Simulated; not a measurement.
**ZrB2 (P6/mmm): calculation of the elastic constants**

A script is to give a calculation of the elastic constants; the system is ZrB2 (P6/mmm).

All numbers are computed with the Python package of the program. Level of theory: DFT PBE, plane waves, PAW.

**What was measured.**

From “Chemical Bonding in Epitaxial ZrB2 Studied by X-ray Spectroscopy”, 2018, arxiv:1801.08663, for a ceramic of ZrB2: lattice constant a 3.167 Å; lattice constant c 3.531 Å.

How close the calculation comes is told below.

## Step 1: Starting point

Symmetry: P6/mmm, No. 191, hexagonal system. The conventional cell has a = 3.170 Å, b = 3.170 Å, c = 3.533 Å, α = 90.00°, β = 90.00°, γ = 120.00°. Around Zr (site symmetry 6/mmm) lie 12 B at 2.54 Å. B (site symmetry -6m2) has 3 B at 1.83 Å and 6 Zr at 2.54 Å in its first shell of neighbours.

No structure file is read: the coordinates are typed or built in the script.

## Step 2: Script

zrb2.py

```python
# -*- coding: utf-8 -*-
"""Stiffness tensor and moduli of ZrB2."""

from dataclasses import replace
import warnings

import dft as az
import numpy as np

warnings.simplefilter("ignore", az.DeckWarning)

cell = (
    az.Lattice.from_parameters(3.17, 3.17, 3.533, alpha=90.0, beta=90.0, gamma=120.0)
    .atom("Zr", (0.0, 0.0, 0.0))
    .atom("B", (1 / 3, 2 / 3, 0.5))
    .atom("B", (2 / 3, 1 / 3, 0.5))
)

setup = cell.calculation()
setup = setup.functional("PBE")
setup = setup.occupations(az.OccupationsMethod.FERMI_DIRAC, width=0.1).kpoints(18, 18, 14)
# relax, then strain
rest = setup.relax(cell=True).run().lattice
relaxed = az.Crystal(lattice=az.Lattice.of(rest.cell_ang))
for site in rest.sites:
    relaxed = relaxed.atom(site.symbol, site.position_frac)
setup = replace(setup, crystal=relaxed)
print("relaxed volume {:.3f} A^3".format(abs(np.linalg.det(rest.cell_ang))))
res = setup.elastic("relaxed-ion", amplitude=0.01).run()
elastic = res.elastic

print(np.array2string(np.round(elastic.c_gpa, 1) + 0.0, suppress_small=True))
print("Voigt stress of the unstrained cell (GPa, tension positive):", np.round(elastic.sigma0_gpa, 3) + 0.0)
print("smallest eigenvalue of C:", round(elastic.stability.min_eigenvalue_gpa, 1), "GPa; tensor positive definite:", elastic.stability.min_eigenvalue_gpa > 0)
# averaged moduli need a positive definite tensor
if elastic.stability.min_eigenvalue_gpa > 0:
    m = elastic.moduli
    anisotropy = 5 * m.g_voigt_gpa / m.g_reuss_gpa + m.k_voigt_gpa / m.k_reuss_gpa - 6
    print(f"Voigt K {m.k_voigt_gpa:.1f} G {m.g_voigt_gpa:.1f}; Reuss K {m.k_reuss_gpa:.1f} G {m.g_reuss_gpa:.1f}; universal anisotropy index {anisotropy:.3f}")
    S = np.linalg.inv(elastic.c_gpa)
    print("Young modulus along x, y, z (GPa):", np.round(1 / np.diag(S)[:3], 1))
    print("linear compressibility along x, y, z (1/TPa):", np.round(1000 * S[:3, :3].sum(axis=1), 2))
```

## Step 3: What the engine is handed

The package turns the script's settings into the engine's input (first run):

```yaml
crystal:
  lattice:
    a: 3.17
    b: 3.17
    c: 3.533
    alpha: 90.0
    beta: 90.0
    gamma: 120.0
  atoms:
    - { symbol: Zr, position: [0.0, 0.0, 0.0] }
    - { symbol: B, position: [0.3333333333333333, 0.6666666666666666, 0.5] }
    - { symbol: B, position: [0.6666666666666666, 0.3333333333333333, 0.5] }
kpoints:
  mp_grid:
    grid: [18, 18, 14]
hamiltonian:
  xc: pbe
scf:
  occupations:
    method: fermi_dirac
    width: 0.1
relax:
  cell: {}
```

## Step 4: Launch

The run is started by

```
> python zrb2.py
```

The log of the run:

```text
relaxed volume 30.851 A^3
[[562.1  56.1 120.3   0.    0.    0. ]
 [ 56.1 562.1 120.3   0.    0.    0. ]
 [120.3 120.3 431.9   0.    0.    0. ]
 [  0.    0.    0.  250.6   0.    0. ]
 [  0.    0.    0.    0.  250.6   0. ]
 [  0.    0.    0.    0.    0.  253. ]]
Voigt stress of the unstrained cell (GPa, tension positive): [ 0.     0.    -0.007  0.     0.     0.   ]
smallest eigenvalue of C: 250.6 GPa; tensor positive definite: True
Voigt K 238.8 G 234.8; Reuss K 237.8 G 228.2; universal anisotropy index 0.147
Young modulus along x, y, z (GPa): [527.6 527.6 385.1]
linear compressibility along x, y, z (1/TPa): [1.31 1.31 1.59]
```

Run time: 14 min. Hardware: 1 thread of Arm Neoverse V1, shared host; peak memory 0.85 GiB.

## Step 5: What changed from run to run

The engine's inputs for the other runs:

Run 2, against run 1:

```diff
@@ -3,6 +3,3 @@
-    a: 3.17
-    b: 3.17
-    c: 3.533
-    alpha: 90.0
-    beta: 90.0
-    gamma: 120.0
+    - [3.171582104803925, 1.7744929877859513e-19, 8.437000841051931e-19]
+    - [-1.5857910524019618, 2.7466706729483192, 5.221095737290101e-19]
+    - [2.1738213947684518e-16, 3.7610304688226307e-16, 3.54144400847943]
@@ -10,3 +7,3 @@
-    - { symbol: Zr, position: [0.0, 0.0, 0.0] }
-    - { symbol: B, position: [0.3333333333333333, 0.6666666666666666, 0.5] }
-    - { symbol: B, position: [0.6666666666666666, 0.3333333333333333, 0.5] }
+    - { symbol: Zr, position: [-2.588818152792378e-36, -1.6746760386758888e-37, 0.0] }
+    - { symbol: B, position: [0.33333333333333326, 0.6666666666666666, 0.5] }
+    - { symbol: B, position: [0.6666666666666666, 0.33333333333333337, 0.5] }
@@ -22,2 +19,3 @@
-relax:
-  cell: {}
+elastic:
+  mode: relaxed_ion
+  amplitude: 0.01
```

A comment line of the script is reworded here; the code is as run.

## Step 6: What each run gave

One row for each of the 2 runs:

| run | kind of run | energy from run 2 (meV/atom) | final volume (Å³/atom) | SCF cycles in all | CPU time (s) |
| --- | --- | --- | --- | --- | --- |
| 1 | relaxation | 0.00 | 10.28 | 34 | 35 |
| 2 | elastic constants | 0.00 | 10.28 | 292 | 780 |

Energies are free energies F = E - TS of the smeared occupations. 

## Step 7: Path of the relaxation of run 1

Step by step:

| step | energy from step 1 (eV/cell) | largest force component (eV/Å) | pressure (GPa) | volume (Å³) |
| --- | --- | --- | --- | --- |
| 1 | 0.0000 | 0.0000 | 0.79 | 30.75 |
| 2 | 0.0001 | 0.0000 | -0.49 | 30.92 |
| 3 | -0.0002 | 0.0000 | -0.05 | 30.86 |
| 4 | -0.0002 | 0.0000 | 0.00 | 30.85 |
| 5 | -0.0003 | 0.0000 | 0.00 | 30.85 |

Step 1 is the start. Step 5 repeats the geometry before it on a plane-wave basis chosen anew for that cell, so its energy need not be comparable with the rows above.

|  | before | after | change |
| --- | --- | --- | --- |
| a (Å) | 3.170 | 3.172 | 0.0 % |
| b (Å) | 3.170 | 3.172 | 0.0 % |
| c (Å) | 3.533 | 3.541 | +0.2 % |
| volume (Å³/atom) | 10.25 | 10.28 | +0.3 % |
| shortest distance (Å) | 1.830 | 1.831 | 0.0 % |
| space group (0.01 Å) | P6/mmm | P6/mmm | same |

Forces and stress were held to the start's 24 operations: a distortion of lower symmetry was not tested.

## Step 8: Elastic constants

C in GPa, Voigt order xx yy zz yz xz xy:

```
562.1  56.1 120.3   0.0   0.0   0.0
 56.1 562.1 120.3   0.0   0.0   0.0
120.3 120.3 431.9   0.0   0.0   0.0
  0.0   0.0   0.0 250.6   0.0   0.0
  0.0   0.0   0.0   0.0 250.6   0.0
  0.0   0.0   0.0   0.0   0.0 253.0
```

Its eigenvalues (GPa): 250.6, 250.6, 253.0, 331.1, 506.0, 719.0.

## Step 9: Results

| quantity | value |
| --- | --- |
| runs compared | 2 |
| moves of the relaxation of run 1 | 3 |
| energy gained in run 1 (ahead of the last change of basis) | 0.1 meV/atom |
| last largest force component of run 1 | 0.0000 eV/Å |
| relaxed conventional cell of run 1 | a = 3.172 Å, b = 3.172 Å, c = 3.541 Å, α = 90.00°, β = 90.00°, γ = 120.00° |
| space group at the end of run 1 | P6/mmm |
| bulk modulus (Hill) | 238.3 GPa |
| shear modulus (Hill) | 231.5 GPa |
| least eigenvalue of C | 250.6 GPa |

**Reading.** In CPU time, run 2 (elastic constants) cost about 20 times as much as run 1 (relaxation). A measured lattice constant a of ZrB2 is 3.167 Å (ceramic; “Chemical Bonding in Epitaxial ZrB2 Studied by X-ray Spectroscopy”, 2018, arxiv:1801.08663); the calculated 3.172 Å misses it by +0.1 %. A measured lattice constant c of ZrB2 is 3.531 Å (ceramic; “Chemical Bonding in Epitaxial ZrB2 Studied by X-ray Spectroscopy”, 2018, arxiv:1801.08663); the calculated 3.541 Å misses it by +0.3 %. That is the cell relaxed with PBE, without thermal expansion or zero-point motion. In run 1, the volume grew by 0.3 % over 3 moves, and the space group stayed P6/mmm. C is positive definite: mechanically stable against homogeneous strain. The ratio K/G is 1.03, on the brittle side of Pugh's 1.75. Caveats:
- A positive definite tensor excludes instabilities under uniform strain alone; phonons elsewhere in the zone can still be imaginary.
- Shear constants of a metal converge slowly with the k-point mesh and can be wrong in sign on a coarse one; the constants belong to the cell that was strained.
